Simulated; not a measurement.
**CH₂BFOS: one molecule under many settings**

Aim: run CH₂BFOS under a spread of inputs, and see what each costs and gives.

Program: an electronic-structure code, Gaussian basis. Level of theory: the settings change from run to run. These are calculated values, not measurements.

### 1 The relaxed structure

An earlier PBE0-D4 in a triple-zeta def2 set relaxation fixed the geometry.

SMILES `OC1(F)BS1`, 7 atoms, charge 0, spin multiplicity 1.

Atoms are counted from 1 here; the program's logs count them from 0.

Bond lengths: O1–C2 1.343 Å, O1–H6 0.966 Å, C2–F3 1.358 Å, C2–B4 1.528 Å, C2–S5 1.905 Å, B4–S5 1.742 Å, B4–H7 1.182 Å. Angles: C2–O1–H6 109.6°, O1–C2–F3 111.0°, O1–C2–B4 124.3°, O1–C2–S5 118.8°, F3–C2–B4 120.7°, F3–C2–S5 111.6°, B4–C2–S5 59.8°, C2–B4–S5 70.9°, C2–B4–H7 147.6°, S5–B4–H7 141.5°, C2–S5–B4 49.3°.

### 2 B3LYP/def2-TZVP

Options: charge -1, multiplicity 2, restricted open-shell orbitals, a point charge of -1.00 e beside it.

in.yaml

```yaml
crystal:
  periodic: [false, false, false]
  atoms:
    - {symbol: O, position_ang: [-0.622920, 0.066469, 1.300888]}
    - {symbol: C, position_ang: [0.071349, -0.247825, 0.195254]}
    - {symbol: F, position_ang: [0.761674, -1.405252, 0.366479]}
    - {symbol: B, position_ang: [-0.268348, 0.256329, -1.206213]}
    - {symbol: S, position_ang: [1.145087, 1.094198, -0.627060]}
    - {symbol: H, position_ang: [-0.050458, -0.010869, 2.075320]}
    - {symbol: H, position_ang: [-0.975284, 0.179052, -2.150269]}
basis:
  gaussian: {orbitals: def2-TZVP, point_charges: [{charge: -1.00, position_ang: [5.197, 0.519, -0.412]}]}
total_charge: -1
magnetization: {spin_polarized: false, initial_magnetization: 1}
hamiltonian: {xc: {name: B3LYP}}
```

On the command line:

```
$ dft run in.yaml --threads 2 --pin off --events-out ev --progress --plain --max-ram 4352MiB
```

Output:

```text
Functional definition: B3LYP
  name "B3LYP"
  cite "Stephens, Devlin, Chabalowski & Frisch, J. Phys. Chem. 98, 11623 (1994) doi:10.1021/j100096a001"
  cite "Becke, Phys. Rev. A 38, 3098 (1988) doi:10.1103/PhysRevA.38.3098"
  cite "Lee, Yang & Parr, Phys. Rev. B 37, 785 (1988) doi:10.1103/PhysRevB.37.785"
  cite "Vosko, Wilk & Nusair, Can. J. Phys. 58, 1200 (1980) doi:10.1139/p80-159"
  parameter a0 = 0.2
  parameter ax = 0.72
  parameter ac = 0.81
  exchange = (1 - a0 - ax)*slater_x + ax*b88_x + a0*exact_x
  correlation = (1 - ac)*vwn_rpa_c + ac*lyp_c
1015 factors; their error is unknown
mean field evaluation 1: about -17339.0639 eV, gradient 4.7e1 eV
mean field evaluation 2: about -17327.1188 eV, gradient 7.6e1 eV
mean field evaluation 4: about -17344.8596 eV, gradient 5.6e0 eV
mean field evaluation 8: about -17344.9210 eV, gradient 2.6e-1 eV
mean field evaluation 16: about -17344.9482 eV, gradient 5.5e-4 eV
mean field evaluation 32: about -17344.8815 eV, gradient 3.4e0 eV
mean field -17344.94823942 eV, -637.4150909705 hartree, gradient 4.3e-5 eV, S^2 0.750000; 5 other end points of the search recorded, 0 dependent functions left out
reference -17344.94847576 eV, -637.4150996558 hartree; 24, 23 occupied and 149, 150 virtual orbitals, 1015 factors
Total energy: -17344.94847576 eV, -637.4150996558 hartree
```

It took 11 s on 2 threads of Arm Neoverse V1, shared host; peak memory 0.51 GiB.

### 3 r2SCAN0/def2-SVPD

Set apart from the defaults: atoms shaken by 0.15 Å, a grid of angular degree 47.

in.yaml

```yaml
crystal:
  periodic: [false, false, false]
  atoms:
    - {symbol: O, position_ang: [-0.616788, 0.125156, 1.547863]}
    - {symbol: C, position_ang: [0.311405, -0.361041, 0.353861]}
    - {symbol: F, position_ang: [0.806528, -1.466580, 0.398852]}
    - {symbol: B, position_ang: [-0.331699, 0.280962, -1.411511]}
    - {symbol: S, position_ang: [1.083996, 0.952916, -0.978874]}
    - {symbol: H, position_ang: [0.153309, -0.045177, 2.095969]}
    - {symbol: H, position_ang: [-1.015560, 0.007690, -1.853390]}
basis:
  gaussian: {orbitals: def2-SVPD, final_grid: {core_spheres: 20, valence_spheres: 16, degree: 47}}
hamiltonian: {xc: {name: r2SCAN0}}
output: {forces: true}
```

Same command.

Output, cut to the lines that bear on the results:

```text
Functional definition: r2SCAN0
  name "r2SCAN0"
  cite "Bursch, Neugebauer, Ehlert & Grimme, J. Chem. Phys. 156, 134105 (2022) doi:10.1063/5.0086040"
  cite "Furness, Kaplan, Ning, Perdew & Sun, J. Phys. Chem. Lett. 11, 8208 (2020) doi:10.1021/acs.jpclett.0c02405"
  cite "Furness, Kaplan, Ning, Perdew & Sun, J. Phys. Chem. Lett. 11, 9248 (2020) doi:10.1021/acs.jpclett.0c03077"
  parent r2scan
[...]
1101 factors; their error is unknown
[...]
mean field -17325.35504016 eV, -636.6950541783 hartree, gradient 2.1e-5 eV, S^2 0.000000; 0 other end points of the search recorded, 0 dependent functions left out
[...]
reference -17325.35505882 eV, -636.6950548642 hartree; 23, 23 occupied and 106, 106 virtual orbitals, 1101 factors
Total energy: -17325.35505882 eV, -636.6950548642 hartree
Atom 0 at    -0.616788     0.125156     1.547863 Å, force     4.594667    -1.873502    -3.428387 eV/Å
Atom 1 at     0.311405    -0.361041     0.353861 Å, force    -7.744201     9.277726    -5.132766 eV/Å
Atom 2 at     0.806528    -1.466580     0.398852 Å, force     2.994565    -5.483698     1.298383 eV/Å
Atom 3 at    -0.331699     0.280962    -1.411511 Å, force    14.315886     2.746555    14.071958 eV/Å
Atom 4 at     1.083996     0.952916    -0.978874 Å, force     3.053343     0.803648     2.777354 eV/Å
Atom 5 at     0.153309    -0.045177     2.095969 Å, force    -0.660086     0.578056     1.733118 eV/Å
Atom 6 at    -1.015560     0.007690    -1.853390 Å, force   -16.554173    -6.048784   -11.319660 eV/Å
Dipole moment:     0.206516    -0.043450    -0.076428 e Å
```

It took 6 s on 2 threads of Arm Neoverse V1, shared host.

Largest force 20.947 eV/Å, dipole 1.08 D.

### 4 B3LYP/aug-pcseg-2

Set apart from the defaults: atoms shaken by 0.15 Å, D3(BJ) dispersion, the search for lower states set to off.

in.yaml

```yaml
crystal:
  periodic: [false, false, false]
  atoms:
    - {symbol: O, position_ang: [-0.578434, 0.275342, 1.527269]}
    - {symbol: C, position_ang: [0.376727, -0.215540, 0.142057]}
    - {symbol: F, position_ang: [0.960063, -1.604160, 0.219234]}
    - {symbol: B, position_ang: [-0.346769, 0.167141, -1.118115]}
    - {symbol: S, position_ang: [1.028002, 0.997468, -0.463965]}
    - {symbol: H, position_ang: [-0.110686, -0.129821, 2.239362]}
    - {symbol: H, position_ang: [-0.721874, 0.219988, -2.212510]}
basis:
  gaussian: {orbitals: aug-pcseg-2}
hamiltonian: {xc: {name: B3LYP}, dispersion: d3bj}
scf: {lower_state_search: off}
```

Same command.

Output, cut to the lines that bear on the results:

```text
Functional definition: B3LYP
  name "B3LYP"
  cite "Stephens, Devlin, Chabalowski & Frisch, J. Phys. Chem. 98, 11623 (1994) doi:10.1021/j100096a001"
  cite "Becke, Phys. Rev. A 38, 3098 (1988) doi:10.1103/PhysRevA.38.3098"
  cite "Lee, Yang & Parr, Phys. Rev. B 37, 785 (1988) doi:10.1103/PhysRevB.37.785"
  cite "Vosko, Wilk & Nusair, Can. J. Phys. 58, 1200 (1980) doi:10.1139/p80-159"
[...]
1243 factors; their error is unknown
[...]
mean field -17345.22034389 eV, -637.4250906253 hartree, gradient 5.7e-7 eV, S^2 0.000000; 0 other end points of the search recorded, 0 dependent functions left out
reference -17345.22063240 eV, -637.4251012279 hartree; 23, 23 occupied and 257, 257 virtual orbitals, 1243 factors
Total energy: -17345.46809605 eV, -637.4341953494 hartree
Checks for a lower state left out: stability, starts, cluster_reference, orbital_swaps, neighbouring_geometries, increment
```

Run time: 4.3 s. Hardware: 2 threads of Arm Neoverse V1, shared host; peak memory 0.55 GiB.

### 5 r2SCAN50/aug-cc-pVTZ

Set apart from the defaults: atoms shaken by 0.08 Å, D3(BJ) with three-body dispersion, high accuracy.

in.yaml

```yaml
crystal:
  periodic: [false, false, false]
  atoms:
    - {symbol: O, position_ang: [-0.692727, -0.052807, 1.174268]}
    - {symbol: C, position_ang: [0.120890, -0.274323, 0.090919]}
    - {symbol: F, position_ang: [0.686588, -1.422558, 0.345507]}
    - {symbol: B, position_ang: [-0.202448, 0.186045, -1.068085]}
    - {symbol: S, position_ang: [1.224622, 0.981221, -0.720431]}
    - {symbol: H, position_ang: [-0.128545, 0.089778, 2.119297]}
    - {symbol: H, position_ang: [-0.860383, 0.307742, -2.046092]}
basis:
  gaussian: {orbitals: aug-cc-pVTZ}
hamiltonian: {xc: {name: r2SCAN50}, dispersion: d3bjatm}
accuracy: high
output: {forces: true}
```

Same command.

Output, cut to the lines that bear on the results:

```text
Functional definition: r2SCAN50
  name "r2SCAN50"
  cite "Bursch, Neugebauer, Ehlert & Grimme, J. Chem. Phys. 156, 134105 (2022) doi:10.1063/5.0086040"
  cite "Furness, Kaplan, Ning, Perdew & Sun, J. Phys. Chem. Lett. 11, 8208 (2020) doi:10.1021/acs.jpclett.0c02405"
  cite "Furness, Kaplan, Ning, Perdew & Sun, J. Phys. Chem. Lett. 11, 9248 (2020) doi:10.1021/acs.jpclett.0c03077"
  parent r2scan
[...]
4224 factors; integrals over basis functions are off by at most 3.0e-9 eV
[...]
mean field -17339.72453474 eV, -637.2231233643 hartree, gradient 5.3e-8 eV, S^2 0.000000; 0 other end points of the search recorded, 0 dependent functions left out
[...]
reference -17339.72453582 eV, -637.2231234040 hartree; 23, 23 occupied and 257, 257 virtual orbitals, 4224 factors
Total energy: -17339.77093242 eV, -637.2248284477 hartree
Atom 0 at    -0.692727    -0.052807     1.174268 Å, force     2.741437     1.914768     3.797643 eV/Å
Atom 1 at     0.120890    -0.274323     0.090919 Å, force     1.057994    -3.967964    12.151431 eV/Å
Atom 2 at     0.686588    -1.422558     0.345507 Å, force     1.509651    -1.532980    -0.490296 eV/Å
Atom 3 at    -0.202448     0.186045    -1.068085 Å, force    -4.355044     3.917265   -12.540811 eV/Å
Atom 4 at     1.224622     0.981221    -0.720431 Å, force     1.652165     0.905263     1.231862 eV/Å
Atom 5 at    -0.128545     0.089778     2.119297 Å, force    -2.374798    -0.788087    -4.619416 eV/Å
Atom 6 at    -0.860383     0.307742    -2.046092 Å, force    -0.231405    -0.448264     0.469588 eV/Å
Dipole moment:     0.084542     0.139645     0.176941 e Å
```

Run time: 65 s. Hardware: 2 threads of Arm Neoverse V1, shared host; peak memory 2.4 GiB.

Largest force 13.841 eV/Å, dipole 1.16 D.

### 6 PBEsol/def2-TZVPD

Set apart from the defaults: charge +1, multiplicity 2.

in.yaml

```yaml
crystal:
  periodic: [false, false, false]
  atoms:
    - {symbol: O, position_ang: [-0.622920, 0.066469, 1.300888]}
    - {symbol: C, position_ang: [0.071349, -0.247825, 0.195254]}
    - {symbol: F, position_ang: [0.761674, -1.405252, 0.366479]}
    - {symbol: B, position_ang: [-0.268348, 0.256329, -1.206213]}
    - {symbol: S, position_ang: [1.145087, 1.094198, -0.627060]}
    - {symbol: H, position_ang: [-0.050458, -0.010869, 2.075320]}
    - {symbol: H, position_ang: [-0.975284, 0.179052, -2.150269]}
basis:
  gaussian: {orbitals: def2-TZVPD}
total_charge: 1
magnetization: {spin_polarized: true, initial_magnetization: 1}
hamiltonian: {xc: {name: PBEsol}}
```

Launched as before.

Output:

```text
Functional definition: PBEsol
  name "PBEsol"
  cite "Perdew et al., Phys. Rev. Lett. 100, 136406 (2008) doi:10.1103/PhysRevLett.100.136406"
  cite "Perdew, Burke & Ernzerhof, Phys. Rev. Lett. 77, 3865 (1996) doi:10.1103/PhysRevLett.77.3865"
  parent pbesol
  exchange = pbesol_x
  correlation = pbesol_c
1115 factors; their error is unknown
mean field evaluation 1: about -17264.3126 eV, gradient 7.2e1 eV
mean field evaluation 2: about -16968.1823 eV, gradient 2.3e2 eV
mean field evaluation 4: about -17275.9735 eV, gradient 5.0e1 eV
mean field evaluation 8: about -17286.7192 eV, gradient 8.1e-1 eV
mean field evaluation 16: about -17286.7059 eV, gradient 4.7e-3 eV
mean field evaluation 32: about -17286.5444 eV, gradient 1.3e0 eV
mean field -17286.70585798 eV, -635.2747229307 hartree, gradient 4.1e-5 eV, S^2 0.752097; 4 other end points of the search recorded, 0 dependent functions left out
reference -17286.70590983 eV, -635.2747248363 hartree; 23, 22 occupied and 195, 196 virtual orbitals, 1115 factors
Total energy: -17286.70590983 eV, -635.2747248363 hartree
```

Run time: 10 s. Hardware: 2 threads of Arm Neoverse V1, shared host.

⟨S²⟩ 0.752.

### 7 wB97M-V/aug-cc-pVDZ

Set apart from the defaults: multiplicity 3.

Edit in.yaml of step 6 so:

```diff
@@ -11,5 +11,4 @@
 basis:
-  gaussian: {orbitals: def2-TZVPD}
-total_charge: 1
-magnetization: {spin_polarized: true, initial_magnetization: 1}
-hamiltonian: {xc: {name: PBEsol}}
+  gaussian: {orbitals: aug-cc-pVDZ}
+magnetization: {spin_polarized: true, initial_magnetization: 2}
+hamiltonian: {xc: {name: wB97M-V}}
```

Same command.

Output, cut to the lines that bear on the results:

```text
Functional definition: wB97M-V
  name "wB97M-V"
  cite "Mardirossian & Head-Gordon, J. Chem. Phys. 144, 214110 (2016) doi:10.1063/1.4952647"
  cite "Becke, J. Chem. Phys. 107, 8554 (1997) doi:10.1063/1.475007"
  cite "Vydrov & Van Voorhis, J. Chem. Phys. 133, 244103 (2010) doi:10.1063/1.3521275"
  # Of w^i u^j: cxij and so on, Table III.
[...]
  gx(w, u) = 1 - cx + cx01*u + cx10*w
  gss(w, u) = css00 + css04*u^4 + css10*w + css20*w^2 + css43*w^4*u^3
  gos(w, u) = cos00 + cos10*w + (cos20 + cos21*u)*w^2 + (cos60 + cos61*u)*w^6
[...]
      + integral(e_c_pw_mod_opposite_spin*gos(b97_w_opposite, b97_u_opposite)) + vv10(b, c)
1243 factors; their error is unknown
499 factors; integrals over basis functions are off by at most 1.1e-5 eV
[...]
mean field -17338.94799305 eV, -637.1945859837 hartree, gradient 1.7e-5 eV, S^2 2.006593; 6 other end points of the search recorded, 0 dependent functions left out
reference -17338.94807673 eV, -637.1945890589 hartree; 24, 22 occupied and 113, 115 virtual orbitals, 1243 factors
Total energy: -17338.94807673 eV, -637.1945890589 hartree
```

It took 57 s on 2 threads of Arm Neoverse V1, shared host; peak memory 0.86 GiB.

⟨S²⟩ 2.007.

### 8 B3LYP/cc-pVDZ

Set apart from the defaults: multiplicity 3, a point charge of 1.00 e beside it, D3(BJ) dispersion, high accuracy.

Edit in.yaml of step 7 so:

```diff
@@ -11,4 +11,6 @@
 basis:
-  gaussian: {orbitals: aug-cc-pVDZ}
+  gaussian: {orbitals: cc-pVDZ, point_charges: [{charge: 1.00, position_ang: [5.461, 0.708, 0.089]}]}
 magnetization: {spin_polarized: true, initial_magnetization: 2}
-hamiltonian: {xc: {name: wB97M-V}}
+hamiltonian: {xc: {name: B3LYP}, dispersion: d3bj}
+accuracy: high
+output: {forces: true}
```

Launched as before.

Output, cut to the lines that bear on the results:

```text
Functional definition: B3LYP
  name "B3LYP"
  cite "Stephens, Devlin, Chabalowski & Frisch, J. Phys. Chem. 98, 11623 (1994) doi:10.1021/j100096a001"
  cite "Becke, Phys. Rev. A 38, 3098 (1988) doi:10.1103/PhysRevA.38.3098"
  cite "Lee, Yang & Parr, Phys. Rev. B 37, 785 (1988) doi:10.1103/PhysRevB.37.785"
  cite "Vosko, Wilk & Nusair, Can. J. Phys. 58, 1200 (1980) doi:10.1139/p80-159"
[...]
1905 factors; integrals over basis functions are off by at most 3.4e-9 eV
[...]
mean field -17341.26171912 eV, -637.2796138484 hartree, gradient 7.3e-8 eV, S^2 2.006133; 6 other end points of the search recorded, 0 dependent functions left out
[...]
reference -17341.26175475 eV, -637.2796151578 hartree; 24, 22 occupied and 60, 62 virtual orbitals, 1905 factors
Total energy: -17341.50715715 eV, -637.2886335296 hartree
Atom 0 at    -0.622920     0.066469     1.300888 Å, force     0.616013     0.533500    -1.076563 eV/Å
Atom 1 at     0.071349    -0.247825     0.195254 Å, force    -1.051111    -1.218935     1.746808 eV/Å
Atom 2 at     0.761674    -1.405252     0.366479 Å, force     0.094637    -0.064100     0.351325 eV/Å
Atom 3 at    -0.268348     0.256329    -1.206213 Å, force    -1.423178    -0.056120    -2.327964 eV/Å
Atom 4 at     1.145087     1.094198    -0.627060 Å, force     2.116724     1.824397     0.526792 eV/Å
Atom 5 at    -0.050458    -0.010869     2.075320 Å, force     0.057581    -0.610977     0.763803 eV/Å
Atom 6 at    -0.975284     0.179052    -2.150269 Å, force    -0.343800    -0.399327     0.072330 eV/Å
Dipole moment:    -0.076526    -0.090275     0.572417 e Å
```

Wall time 15 s (2 threads of Arm Neoverse V1, shared host).

Largest force 2.844 eV/Å, dipole 2.81 D, ⟨S²⟩ 2.006.

### 9 BHLYP/6-31G

Edit in.yaml of step 8 so:

```diff
@@ -11,6 +11,4 @@
 basis:
-  gaussian: {orbitals: cc-pVDZ, point_charges: [{charge: 1.00, position_ang: [5.461, 0.708, 0.089]}]}
-magnetization: {spin_polarized: true, initial_magnetization: 2}
-hamiltonian: {xc: {name: B3LYP}, dispersion: d3bj}
-accuracy: high
+  gaussian: {orbitals: 6-31G}
+hamiltonian: {xc: {name: BHLYP}}
 output: {forces: true}
```

Launched as before.

Output, cut to the lines that bear on the results:

```text
Functional definition: BHLYP
  name "BHLYP"
  cite "Becke, J. Chem. Phys. 98, 1372 (1993) doi:10.1063/1.464304"
  cite "Becke, Phys. Rev. A 38, 3098 (1988) doi:10.1103/PhysRevA.38.3098"
  cite "Lee, Yang & Parr, Phys. Rev. B 37, 785 (1988) doi:10.1103/PhysRevB.37.785"
[...]
607 factors; integrals over basis functions are off by at most 2.3e-4 eV
[...]
mean field -17337.47117402 eV, -637.1403138851 hartree, gradient 1.3e-5 eV, S^2 0.000000; 0 other end points of the search recorded, 0 dependent functions left out
[...]
reference -17337.47130677 eV, -637.1403187637 hartree; 23, 23 occupied and 30, 30 virtual orbitals, 607 factors
Total energy: -17337.47130677 eV, -637.1403187637 hartree
Atom 0 at    -0.622920     0.066469     1.300888 Å, force    -0.156047     0.117302     0.605574 eV/Å
Atom 1 at     0.071349    -0.247825     0.195254 Å, force    -0.970051     0.378687    -0.872714 eV/Å
Atom 2 at     0.761674    -1.405252     0.366479 Å, force     0.749275    -1.346234     0.143408 eV/Å
Atom 3 at    -0.268348     0.256329    -1.206213 Å, force    -1.354991    -0.711057    -0.593722 eV/Å
Atom 4 at     1.145087     1.094198    -0.627060 Å, force     1.727229     1.443922    -0.035620 eV/Å
Atom 5 at    -0.050458    -0.010869     2.075320 Å, force    -0.234442     0.115434     0.410018 eV/Å
Atom 6 at    -0.975284     0.179052    -2.150269 Å, force     0.239027     0.001946     0.343057 eV/Å
Dipole moment:    -0.035472     0.045737     0.103009 e Å
```

Wall time 1.1 s (2 threads of Arm Neoverse V1, shared host).

Largest force 2.252 eV/Å, dipole 0.57 D.

### 10 B97/aug-pcseg-2

This run has coordinates scaled by 0.92.

in.yaml

```yaml
crystal:
  periodic: [false, false, false]
  atoms:
    - {symbol: O, position_ang: [-0.573086, 0.061152, 1.196817]}
    - {symbol: C, position_ang: [0.065641, -0.227999, 0.179634]}
    - {symbol: F, position_ang: [0.700740, -1.292832, 0.337161]}
    - {symbol: B, position_ang: [-0.246880, 0.235822, -1.109716]}
    - {symbol: S, position_ang: [1.053480, 1.006662, -0.576895]}
    - {symbol: H, position_ang: [-0.046421, -0.009999, 1.909295]}
    - {symbol: H, position_ang: [-0.897261, 0.164727, -1.978247]}
basis:
  gaussian: {orbitals: aug-pcseg-2}
hamiltonian: {xc: {name: B97}}
output: {forces: true}
```

Launched as before.

Output, cut to the lines that bear on the results:

```text
Functional definition: B97
  name "B97"
  cite "Becke, J. Chem. Phys. 107, 8554 (1997) doi:10.1063/1.475007"
[...]
      + integral(e_c_pw_opposite_spin*poly(b97_u_opposite, cos0, cos1, cos2))
1243 factors; their error is unknown
[...]
mean field -17342.17457736 eV, -637.3131607698 hartree, gradient 4.6e-5 eV, S^2 0.000000; 0 other end points of the search recorded, 0 dependent functions left out
[...]
reference -17342.17461621 eV, -637.3131621976 hartree; 23, 23 occupied and 257, 257 virtual orbitals, 1243 factors
Total energy: -17342.17461621 eV, -637.3131621976 hartree
Atom 0 at    -0.573086     0.061152     1.196817 Å, force    -7.019382     2.319077     2.742335 eV/Å
Atom 1 at     0.065641    -0.227999     0.179634 Å, force    -0.151534     0.092726    -1.551062 eV/Å
Atom 2 at     0.700740    -1.292832     0.337161 Å, force     3.661248    -6.503282     0.718696 eV/Å
Atom 3 at    -0.246880     0.235822    -1.109716 Å, force    -3.232548    -0.465710    -3.761001 eV/Å
Atom 4 at     1.053480     1.006662    -0.576895 Å, force     5.920928     5.044063    -0.178619 eV/Å
Atom 5 at    -0.046421    -0.009999     1.909295 Å, force     2.612821    -0.278364     4.420410 eV/Å
Atom 6 at    -0.897261     0.164727    -1.978247 Å, force    -1.791533    -0.208510    -2.390759 eV/Å
Dipole moment:     0.053898     0.018483     0.224269 e Å
```

It took 17 s on 2 threads of Arm Neoverse V1, shared host; peak memory 0.86 GiB.

Largest force 7.885 eV/Å, dipole 1.11 D.

### 11 All runs side by side

| level | charge | multiplicity | geometry | functions | energy (eV) | time |
| --- | --- | --- | --- | --- | --- | --- |
| B3LYP/def2-TZVP | -1 | 2 | relaxed, point charge | 173 | -17344.948 | 11 s |
| r2SCAN0/def2-SVPD | 0 | 1 | shaken | 129 | -17325.355 | 6 s |
| B3LYP/aug-pcseg-2 | 0 | 1 | shaken | 280 | -17345.468 | 4.3 s |
| r2SCAN50/aug-cc-pVTZ | 0 | 1 | shaken | 280 | -17339.771 | 65 s |
| PBEsol/def2-TZVPD | 1 | 2 | relaxed | 218 | -17286.706 | 10 s |
| wB97M-V/aug-cc-pVDZ | 0 | 3 | relaxed | 137 | -17338.948 | 57 s |
| B3LYP/cc-pVDZ | 0 | 3 | relaxed, point charge | 84 | -17341.507 | 15 s |
| BHLYP/6-31G | 0 | 1 | relaxed | 53 | -17337.471 | 1.1 s |
| B97/aug-pcseg-2 | 0 | 1 | scaled | 280 | -17342.175 | 17 s |

### 12 What came out

| quantity | value |
| --- | --- |
| runs | 9 |
| quickest | BHLYP/6-31G, 1.1 s |
| slowest | r2SCAN50/aug-cc-pVTZ, 65 s |

What this shows: The runs differ in state or geometry as well as level, so their energies can't be set against each other. r2SCAN50/aug-cc-pVTZ took 59 times as long as BHLYP/6-31G. The jobs differ in tasks and options as well as level. At the PBE0-D4/def2-TZVP geometry and in the same state, runs without warnings or point charges leave forces up to 2.25 eV/Å (BHLYP/6-31G), against 20.9 eV/Å where the atoms were moved.
